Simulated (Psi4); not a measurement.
# CuF (fluorocopper) at TPSS/def2-TZVPP

Aim: the energy change on altering one bond length of CuF (fluorocopper) at TPSS/def2-TZVPP, from 2 runs. 

Program for the calculation: Psi4 1.11.

5 further runs of the same task are left out: 5 that didn't finish.

**Experimental background.**

NIST CCCBDB quotes, for the gas: dipole moment 5.77 D.

The runs below are set against these values where they give the same quantity.

**1. The structure to begin with**

CuF has 2 atoms, charge 0, and is taken as a singlet. As SMILES, `[F][Cu]`. The coordinates come from a PBE0-D4/def2-TZVP relaxation.

Bond lengths: F1–Cu2 1.765 Å.

**2. A single-point energy at TPSS/def2-TZVPP**

cuf.json reads:

```json
{
  "schema_name": "qcschema_input",
  "schema_version": 1,
  "molecule": {
    "schema_name": "qcschema_molecule",
    "schema_version": 2,
    "symbols": ["F", "Cu"],
    "geometry": [1.41920322, -0.50822294, 0.71257793, -1.41920322, 0.50822294, -0.71257793],
    "molecular_charge": 0,
    "molecular_multiplicity": 1,
    "fix_symmetry": "c1",
    "fix_com": true,
    "fix_orientation": true
  },
  "driver": "energy",
  "model": {
    "method": "tpss",
    "basis": "def2-TZVPP"
  },
  "keywords": {
    "puream": true,
    "e_convergence": 1e-09,
    "d_convergence": 1e-08,
    "scf_type": "pk",
    "dft_radial_points": 99,
    "dft_spherical_points": 590,
    "scf_properties": ["LOWDIN_CHARGES", "DIPOLE", "MAYER_INDICES"]
  }
}
```

Launch:

```bash
$ psi4 --qcschema cuf.json -n 1 --memory 2200MB
```

stdout:

```text
[...]
  Running in c1 symmetry.
[...]
  Nuclear repulsion =   78.265944841849048
[...]
  Multiplicity = 1
[...]
  Nalpha       = 19
  Nbeta        = 19
[...]
    Number of basis functions: 95
[...]
   @RKS iter   1: -1737.32064345014942    7.73255e-01   4.60202e-02 ADIIS/DIIS
[...]
   @RKS iter  14: -1740.44634413869380   -1.36424e-12   3.99891e-09 DIIS
[...]
    Orbital Energies [Eh]
    ---------------------
    Doubly Occupied:
       1A   -322.122520     2A    -38.417586     3A    -33.637125
       4A    -33.636866     5A    -33.636866     6A    -24.320032
       7A     -4.179564     8A     -2.696024     9A     -2.688734
      10A     -2.688734    11A     -0.990254    12A     -0.341603
      13A     -0.297142    14A     -0.297142    15A     -0.235074
      16A     -0.235074    17A     -0.217936    18A     -0.217936
      19A     -0.215672
[...]
  @RKS Final Energy: -1740.44634413869380
   => Energetics <=
    Nuclear Repulsion Energy =             78.2659448418490484
    One-Electron Energy =               -2582.5787728958007392
    Two-Electron Energy =                 841.5426116463816015
    DFT Exchange-Correlation Energy =     -77.6761277311237421
    Empirical Dispersion Energy =           0.0000000000000000
    VV10 Nonlocal Energy =                  0.0000000000000000
    Total Energy =                      -1740.4463441386938030
[...]
 Multipole Moments:
 ------------------------------------------------------------------------------------
     Multipole            Electronic (a.u.)      Nuclear  (a.u.)        Total (a.u.)
 ------------------------------------------------------------------------------------
 L = 1.  Multiply by 2.5417464519 to convert [e a0] to [Debye]
 Dipole X            :         26.7996517          -28.3840644           -1.5844127
 Dipole Y            :         -9.5970736           10.1644588            0.5673852
 Dipole Z            :         13.4560294          -14.2515586           -0.7955292
 Magnitude           :                                                    1.8614930
[...]
```

The result, in JSON:

```text
{
 "driver": "energy",
 "model": {
  "method": "tpss",
  "basis": "def2-TZVPP"
 },
 "success": true,
 "return_result": -1740.4463441386938,
 "properties": {
  "calcinfo_nbasis": 95,
  "calcinfo_nmo": 95,
  "calcinfo_nalpha": 19,
  "calcinfo_nbeta": 19,
  "calcinfo_natom": 2,
  "nuclear_repulsion_energy": 78.26594484184905,
  "return_energy": -1740.4463441386938,
  "scf_one_electron_energy": -2582.5787728958007,
  "scf_two_electron_energy": 841.5426116463816,
  "scf_xc_energy": -77.67612773112374,
  "scf_dipole_moment": [-1.5844127224515923, 0.5673851923595024, -0.7955291547534156],
  "scf_total_energy": -1740.4463441386938,
  "scf_iterations": 14
 }
}
```

It took 30 s on 1 thread of Intel Xeon at 2.50GHz (Skylake/Cascade Lake), shared host; peak memory 0.99 GiB.

**3. The distorted shape: energy and gradient at TPSS/def2-TZVPP**

calc.inp reads:

```
memory 2200 mb

molecule {
  0 1
  F      2.83834596    -1.01642510     1.42512562
  Cu    -1.41920322     0.50822294    -0.71257793
  units bohr
  symmetry c1
}

set globals {
  puream true
  e_convergence 1e-09
  d_convergence 1e-08
  scf_type pk
  dft_radial_points 99
  dft_spherical_points 590
}

result, w = gradient("tpss/def2-TZVPP", return_wfn=True)
oeprop(w, "MAYER_INDICES", "QUADRUPOLE", "LOWDIN_CHARGES")
print_variables()
```

Launch:

```bash
$ psi4 -i calc.inp -o calc.out -n 1
```

calc.out:

```text
[...]
  Running in c1 symmetry.
[...]
  Nuclear repulsion =   52.178034400808798
[...]
  Multiplicity = 1
[...]
  Nalpha       = 19
  Nbeta        = 19
[...]
    Number of basis functions: 95
[...]
   @RKS iter   1: -1736.59015216023295    1.16181e+00   4.75316e-02 ADIIS/DIIS
[...]
   @RKS iter  16: -1740.37010473267196   -3.18323e-12   3.90306e-09 DIIS
[...]
    Orbital Energies [Eh]
    ---------------------
    Doubly Occupied:
       1A   -322.138340     2A    -38.424737     3A    -33.645691
       4A    -33.645691     5A    -33.643900     6A    -24.267995
       7A     -4.188555     8A     -2.701695     9A     -2.701695
      10A     -2.700244    11A     -0.915615    12A     -0.256700
      13A     -0.252630    14A     -0.252630    15A     -0.251479
      16A     -0.251479    17A     -0.233949    18A     -0.211436
      19A     -0.211436
[...]
  @RKS Final Energy: -1740.37010473267196
   => Energetics <=
    Nuclear Repulsion Energy =             52.1780344008087980
    One-Electron Energy =               -2530.6183382102253745
    Two-Electron Energy =                 815.7096229922450448
    DFT Exchange-Correlation Energy =     -77.6394239155003874
    Empirical Dispersion Energy =           0.0000000000000000
    VV10 Nonlocal Energy =                  0.0000000000000000
    Total Energy =                      -1740.3701047326719618
[...]
  -Total Gradient:
     Atom            X                  Y                   Z
    ------   -----------------  -----------------  -----------------
       1        0.000000000000     0.000000000000     0.042488427598
       2       -0.000000000000    -0.000000000000    -0.042491887526
[...]
 Multipole Moments:
 ------------------------------------------------------------------------------------
     Multipole            Electronic (a.u.)      Nuclear  (a.u.)        Total (a.u.)
 ------------------------------------------------------------------------------------
 L = 1.  Multiply by 2.5417464519 to convert [e a0] to [Debye]
 Dipole X            :         -0.0000000           -0.0000000           -0.0000000
 Dipole Y            :          0.0000000            0.0000000            0.0000000
 Dipole Z            :         -3.7941447            0.9410199           -2.8531247
 Magnitude           :                                                    2.8531247
 L = 2.  Multiply by 1.3450342976 to convert [e a0^2] to [Debye ang]
 Quadrupole XX       :        -12.6252668            0.0000000          -12.6252668
 Quadrupole XY       :         -0.0000000           -0.0000000           -0.0000000
[...]
```

Run time: 46 s. Hardware: 1 thread of Intel Xeon at 2.50GHz (Skylake/Cascade Lake), shared host; peak memory 0.94 GiB.

**4. Summary of results**

At TPSS/def2-TZVPP:

```
                                                          quantity           value
                                         first shape: total energy  -1740.44634 Eh
                                        first shape: dipole moment          4.73 D
                                          first shape: HOMO energy        -5.87 eV
                                          first shape: LUMO energy        -3.80 eV
                                        first shape: HOMO–LUMO gap         2.07 eV
                                     distorted shape: total energy  -1740.37010 Eh
                                    distorted shape: dipole moment          7.25 D
                                      distorted shape: HOMO energy        -5.75 eV
                                      distorted shape: LUMO energy        -4.89 eV
                                    distorted shape: HOMO–LUMO gap         0.86 eV
                         distorted shape: largest force on an atom      2.185 eV/Å
energy change with the F1–Cu2 bond stretched from 1.765 to 2.647 Å        2.075 eV
```

With the F1–Cu2 bond stretched from 1.765 to 2.647 Å the energy rises by 2.07 eV (200 kJ/mol). The first shape isn't relaxed at this level, so the change isn't measured from a minimum. A restricted reference can't describe the breaking bond well at this length. The measured dipole moment is 5.77 D (NIST CCCBDB); the computed value is 1.04 D (18 %) too low.
